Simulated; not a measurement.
# CH3Ga (singlet): correlated methods under varied settings, part 2 of 2

Gaussian basis; the settings change from run to run. Earlier steps stand in the parts before.

## Step 9: BCCD(T) on UHF/def2-mTZVP

Contents of in.yaml:

```yaml
crystal:
  periodic: [false, false, false]
  atoms:
    - {symbol: C, position_ang: [0.000000, 0.082980, 1.625733]}
    - {symbol: Ga, position_ang: [0.000000, -0.036718, -0.326926]}
    - {symbol: H, position_ang: [0.000000, 1.033629, 2.158538]}
    - {symbol: H, position_ang: [0.000000, -0.785147, 2.279606]}
    - {symbol: H, position_ang: [0.000000, 1.302631, -1.195794]}
basis:
  gaussian: {orbitals: def2-mTZVP}
magnetization: {spin_polarized: true, initial_magnetization: 0}
correlation: {method: bccd_t, electrons: outside_noble_gas, diis_vectors: 2}
output: {forces: true}
```

Launch:

```console
$ dft run in.yaml --threads 1 --pin off --events-out ev --progress --plain --max-ram 2393MiB
```

Log:

```text
Functional definition: HF
  name "HF"
  cite "Fock, Z. Phys. 61, 126 (1930) doi:10.1007/BF01340294"
  parent pbe
  exchange = exact_x
  correlation = 0
613 factors; integrals over basis functions are off by at most 1.1e-3 eV
mean field evaluation 1: about -53403.0659 eV, gradient 2.8e1 eV
mean field evaluation 2: about -53403.0679 eV, gradient 2.8e1 eV
mean field evaluation 4: about -53408.0183 eV, gradient 2.6e0 eV
mean field evaluation 8: about -53408.1112 eV, gradient 2.1e-1 eV
mean field evaluation 16: about -53408.2407 eV, gradient 1.0e0 eV
mean field evaluation 32: about -53409.7265 eV, gradient 6.2e0 eV
mean field evaluation 64: about -53407.8444 eV, gradient 4.5e0 eV
mean field evaluation 96: about -53408.6333 eV, gradient 9.9e-1 eV
mean field evaluation 128: about -53404.0002 eV, gradient 1.3e0 eV
mean field evaluation 160: about -53410.0217 eV, gradient 1.7e0 eV
mean field evaluation 192: about -53408.4492 eV, gradient 1.7e0 eV
mean field evaluation 224: about -53408.4942 eV, gradient 1.2e-3 eV
mean field evaluation 256: about -53407.7042 eV, gradient 4.5e0 eV
mean field evaluation 288: about -53408.4942 eV, gradient 7.8e-3 eV
mean field evaluation 320: about -53404.7018 eV, gradient 3.9e-3 eV
mean field evaluation 352: about -53404.0317 eV, gradient 1.0e-2 eV
mean field evaluation 384: about -53403.1934 eV, gradient 8.6e-1 eV
mean field evaluation 416: about -53407.1546 eV, gradient 3.0e0 eV
mean field evaluation 448: about -53404.9757 eV, gradient 6.0e0 eV
mean field evaluation 480: about -53410.0549 eV, gradient 9.6e-2 eV
mean field evaluation 512: about -53403.0856 eV, gradient 2.7e0 eV
mean field evaluation 544: about -53404.4665 eV, gradient 1.6e-3 eV
mean field evaluation 576: about -53410.0545 eV, gradient 1.4e-1 eV
mean field evaluation 608: about -53408.4942 eV, gradient 1.2e-3 eV
mean field evaluation 640: about -53408.4942 eV, gradient 8.1e-4 eV
mean field -53410.05495341 eV, -1962.7833169022 hartree, gradient 2.3e-6 eV, S^2 1.013734; 13 other end points of the search recorded, 0 dependent functions left out
determinant -53410.05495341 eV, -1962.7833169022 hartree, with singles and doubles -53414.97772486 eV, -1962.9642254163 hartree
determinant -53408.49416805 eV, -1962.7259590984 hartree, with singles and doubles -53414.30899942 eV, -1962.9396502097 hartree
determinant -53408.11348319 eV, -1962.7119691877 hartree, with singles and doubles -53414.40908937 eV, -1962.9433284473 hartree
15 core orbitals not correlated: weight in the atoms' cores, before any rotation towards them, 0.995 or more for the frozen orbitals, at most 0.006 for the correlated occupied ones
reference -53410.05495341 eV, -1962.7833169022 hartree; 5, 5 occupied and 44, 44 virtual orbitals, 613 factors
second order -4.15086115 eV of doubles, -0.00000000 eV of singles
cycle   1  -4.90396549 eV  change   -1.2e-1 eV  update   1.7e-2
cycle   2  -4.91167402 eV  change   -7.7e-3 eV  update   5.3e-3
cycle   3  -4.91388234 eV  change   -2.2e-3 eV  update   2.3e-3
cycle   4  -4.91403601 eV  change   -1.5e-4 eV  update   1.4e-3
cycle   5  -4.91457135 eV  change   -5.4e-4 eV  update   1.2e-3
cycle   6  -4.91478191 eV  change   -2.1e-4 eV  update   9.6e-4
cycle   7  -4.91527690 eV  change   -4.9e-4 eV  update   7.1e-4
cycle   8  -4.91534679 eV  change   -7.0e-5 eV  update   4.5e-4
cycle   9  -4.91549283 eV  change   -1.5e-4 eV  update   2.5e-4
cycle  10  -4.91544228 eV  change    5.1e-5 eV  update   1.5e-4
cycle  11  -4.91545230 eV  change   -1.0e-5 eV  update   9.2e-5
cycle  12  -4.91541884 eV  change    3.3e-5 eV  update   6.6e-5
cycle  13  -4.91541592 eV  change    2.9e-6 eV  update   5.2e-5
cycle  14  -4.91539306 eV  change    2.3e-5 eV  update   4.2e-5
cycle  15  -4.91538794 eV  change    5.1e-6 eV  update   3.6e-5
cycle  16  -4.91537166 eV  change    1.6e-5 eV  update   3.1e-5
cycle  17  -4.91536610 eV  change    5.6e-6 eV  update   2.4e-5
cycle  18  -4.91535629 eV  change    9.8e-6 eV  update   1.4e-5
cycle  19  -4.91535852 eV  change   -2.2e-6 eV  update   8.1e-6
cycle  20  -4.91535737 eV  change    1.1e-6 eV  update   5.1e-6
cycle  21  -4.91535885 eV  change   -1.5e-6 eV  update   3.6e-6
cycle  22  -4.91535906 eV  change   -2.1e-7 eV  update   2.9e-6
cycle  23  -4.91536042 eV  change   -1.4e-6 eV  update   2.4e-6
cycle  24  -4.91536065 eV  change   -2.3e-7 eV  update   2.0e-6
cycle  25  -4.91536146 eV  change   -8.1e-7 eV  update   1.7e-6
cycle  26  -4.91536187 eV  change   -4.1e-7 eV  update   1.4e-6
cycle  27  -4.91536248 eV  change   -6.0e-7 eV  update   8.5e-7
cycle  28  -4.91536233 eV  change    1.5e-7 eV  update   4.8e-7
perturbative correction -0.15574717 eV, -0.0057236030 hartree
WARN: the results are in doubt because among natural orbitals full CI differs from the method by +0.143 eV
the calculation of the forces begins
mean field evaluation 672: about -53410.0550 eV, gradient 2.3e-6 eV
Total energy: -53415.12606291 eV, -1962.9696767391 hartree
Atom 0 at     0.000000     0.082980     1.625733 Å, force    -0.000000     0.038601     0.275908 eV/Å
Atom 1 at     0.000000    -0.036718    -0.326926 Å, force    -0.000000    -0.278719    -0.266954 eV/Å
Atom 2 at     0.000000     1.033629     2.158538 Å, force     0.000000     0.025622     0.072683 eV/Å
Atom 3 at     0.000000    -0.785147     2.279606 Å, force     0.000000    -0.031103     0.075148 eV/Å
Atom 4 at     0.000000     1.302631    -1.195794 Å, force    -0.000000     0.245600    -0.156785 eV/Å
Dipole moment:     0.000000    -0.024239     0.148945 e Å
In doubt: among natural orbitals full CI differs from the method by +0.143 eV
```

It took 17 s on 1 thread of Arm Neoverse V2, shared host.

From the report: ⟨S²⟩ of the determinant 1.014 (pure singlet: 0.00); correlation -5.0711 eV; largest double amplitude 0.04. The determinant is far from a pure spin state, so its energy mixes those of several spin states (harmless only where they are near-degenerate, as at dissociation). Mind the lines of doubt at the end of the log.

## Step 10: CISD/aug-cc-pVDZ

in.yaml, as its differences from that of step 9:

```diff
@@ -9,5 +9,4 @@
 basis:
-  gaussian: {orbitals: def2-mTZVP}
-magnetization: {spin_polarized: true, initial_magnetization: 0}
-correlation: {method: bccd_t, electrons: outside_noble_gas, diis_vectors: 2}
-output: {forces: true}
+  gaussian: {orbitals: aug-cc-pVDZ}
+correlation: {active_space: {ras: {orbitals: [5, 0, 66], electrons: 10, max_holes: 2, max_particles: 2}, fixed_orbitals: true}}
+scf: {lower_state_search: light}
```

The command is unchanged.

Log:

```text
Functional definition: HF
  name "HF"
  cite "Fock, Z. Phys. 61, 126 (1930) doi:10.1007/BF01340294"
  parent pbe
  exchange = exact_x
  correlation = 0
900 factors; integrals over basis functions are off by at most 7.9e-4 eV
mean field evaluation 1: about -53401.4600 eV, gradient 4.1e1 eV
mean field evaluation 2: about -53401.4629 eV, gradient 4.1e1 eV
mean field evaluation 4: about -53407.1025 eV, gradient 3.7e0 eV
mean field evaluation 8: about -53407.2132 eV, gradient 2.4e-1 eV
mean field evaluation 16: about -53405.1028 eV, gradient 6.0e-2 eV
mean field evaluation 32: about -53407.2007 eV, gradient 3.3e-1 eV
mean field -53407.21462306 eV, -1962.6789366872 hartree, gradient 3.0e-6 eV, S^2 0.000000; 6 other end points of the search recorded, 0 dependent functions left out
reference -53407.21462306 eV, -1962.6789366872 hartree; 20, 20 occupied and 66, 66 virtual orbitals, 900 factors
state -53413.46049383 eV, -1962.9084682045 hartree
Total energy: -53413.46049383 eV, -1962.9084682045 hartree
```

It took 5.5 s on 1 thread of Arm Neoverse V2, shared host.

From the report: 80,561 determinants.

## Step 11: The runs in one table

 † marks a result that the program doubts.

| level | correlated | functions | energy (eV) | time |
| --- | --- | --- | --- | --- |
| CASSCF(8,6)/STO-3G |  | 26 | -52792.1149 | 1.5 s |
| CISD/cc-pVDZ | valence | 56 | -53413.5914 | 5.5 s |
| BCCD(T) on RHF/cc-pVDZ | outside noble gas | 56 | -53414.0485 | 7.5 s |
| CCSDT(Q)/B on RHF/cc-pVDZ | outside noble gas | 56 | -53414.1096 | 13 s |
| CCSD on RHF/def2-SVP (relativity set) | outside noble gas | 61 | -53816.9284 | 1.2 s |
| CCSD on RHF/def2-SVP | valence | 61 | -53410.6385 | 8.5 s |
| CISD/cc-pVDZ | outside noble gas | 56 | -53413.1387 | 2.3 s |
| BCCD(T) on UHF/def2-mTZVP † | outside noble gas | 64 | -53415.1261 | 17 s |
| CISD/aug-cc-pVDZ | outside noble gas | 86 | -53413.4605 | 5.5 s |

## Step 12: Results

This closing draws on all 2 parts.

```
quantity                                         value
    runs                                             9
quickest  CCSD on RHF/def2-SVP (relativity set), 1.2 s
 slowest             BCCD(T) on UHF/def2-mTZVP †, 17 s
```

**Reading.** Total energies in different bases, with other cores or another treatment of relativity can't be set against each other. BCCD(T) on UHF/def2-mTZVP † took 14 times as long as CCSD on RHF/def2-SVP (relativity set); the jobs differ in more than the method.
